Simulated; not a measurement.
# KRh6: from a guess to a relaxed structure

Where does this trial cell of KRh6 go when cell and atoms are let free?

Program: an electronic-structure code. Level of theory: DFT PBE, scalar-relativistic, plane waves, PAW. These are calculated values, not measurements.

1 further run of the same task is left out (it didn't finish).

### 1 The starting structure

Symmetry: Pm-3m, No. 221, cubic system. The conventional cell has a = 4.790 Å, b = 4.790 Å, c = 4.790 Å, α = 90.00°, β = 90.00°, γ = 90.00°. K (site symmetry m-3m) is surrounded by 24 Rh at 3.52 Å. Rh (site symmetry 4mm) has 5 Rh at 1.91 to 2.04 Å as nearest neighbours.

Coordinates:

```
CELL_PARAMETERS angstrom
4.79022 0.00000 0.00000
0.00000 4.79022 0.00000
0.00000 0.00000 4.79022
ATOMIC_POSITIONS crystal
K 0.00000 0.00000 0.00000
Rh 0.19895 0.50000 0.50000
Rh 0.50000 0.50000 0.80105
Rh 0.50000 0.50000 0.19895
Rh 0.50000 0.19895 0.50000
Rh 0.50000 0.80105 0.50000
Rh 0.80105 0.50000 0.50000
```

A structure generator made this guess: species swapped into a database cell of GdB6 (Pm-3m, No. 221), with K on the Gd sites and Rh on the B sites. Lengths come from tabulated atomic sizes and are only a guess.

### 2 A first look at the guess

Input file input.yaml:

```yaml
crystal:
  lattice:
    - [4.79022258, 0.0, 0.0]
    - [0.0, 4.79022258, 0.0]
    - [0.0, 0.0, 4.79022258]
  atoms:
    - { symbol: K, position: [0.0, 0.0, 0.0] }
    - { symbol: Rh, position: [0.19894928, 0.5, 0.5] }
    - { symbol: Rh, position: [0.5, 0.5, 0.80105072] }
    - { symbol: Rh, position: [0.5, 0.5, 0.19894928] }
    - { symbol: Rh, position: [0.5, 0.19894928, 0.5] }
    - { symbol: Rh, position: [0.5, 0.80105072, 0.5] }
    - { symbol: Rh, position: [0.80105072, 0.5, 0.5] }
basis:
  ecutwfc: 420
kpoints:
  mp_grid: { grid: [4, 4, 4] }
hamiltonian:
  xc: pbe
scf:
  occupations: { method: gaussian, width: 0.1 }
  lower_state_search: "off"
output:
  forces: true
  stress: true
  eigenvalues: true
```

The run is started by

```sh
$ dft run input.yaml --threads 1 --pin off --max-ram 2048MiB --backend cpu --events-out ev --progress --plain --runs-dir out
```

What it wrote (excerpt; [...] marks lines left out):

```text
Warning: RAYON_NUM_THREADS=1 ignored (pool sized by the plan → 1); use --threads N
[...]
Pseudopotentials: kind: paw
Pseudopotential: K, paw, valence charge 9, recommended cutoff 420 eV (normal), K.paw
Pseudopotential: Rh, paw, valence charge 17, recommended cutoff 420 eV (normal), Rh.paw
Functional definition: PBE
[...]
Crystal: 7 atoms, lattice volume = 109.918 Å³
Basis set: ecut = 420 eV, 2109 PW (Γ), exchange–correlation on 72×72×72 points (8 copies of the dense FFT grid, shifted against one another)
Bands: 67, of which v1, the nominal top of the filled ones, is band 56 counted from 1 (55 counted from 0)
Symmetry: 48 space group operations
Space group: Pm-3m (ITA 221), of the structure as read, at distance tolerance 4.8e-5 Å
[...]
E sigma→0 (E₀):  -39914.476391 eV
Entropy (-TS):   -0.027583 eV (-3.940 meV/atom)
Fermi energy:    19.396645 eV
[...]
--- Forces (eV/Å), atoms counted from 1 ---
  atom   1  K     -0.00000000     0.00000000     0.00000000
  atom   2  Rh   -15.85008996     0.00000000     0.00000000
  atom   3  Rh    -0.00000000     0.00000000    15.85008996
  atom   4  Rh    -0.00000000     0.00000000   -15.85008996
  atom   5  Rh    -0.00000000   -15.85008996     0.00000000
  atom   6  Rh     0.00000000    15.85008996     0.00000000
  atom   7  Rh    15.85008996    -0.00000000     0.00000000
[...]
--- Stress (GPa, compression-positive) ---
      204.767870       0.000000       0.000000
        0.000000     204.767870       0.000000
        0.000000       0.000000     204.767870
  P = ⅓ Tr σ = 204.7679 GPa (2047.679 kbar)
--- Band table (eV; the first three rows and the last of 10) ---
[...]
```

Run time: 4.4 s. Hardware: 1 thread of Arm Neoverse V2, shared host; peak memory 0.38 GiB.

Read-out: pressure 204.8 GPa, largest force 15.85 eV/Å, gap on this mesh none (metal). A guess like this is first relaxed loosely on the coarse mesh.

(Part 1 of 3 ends here.)
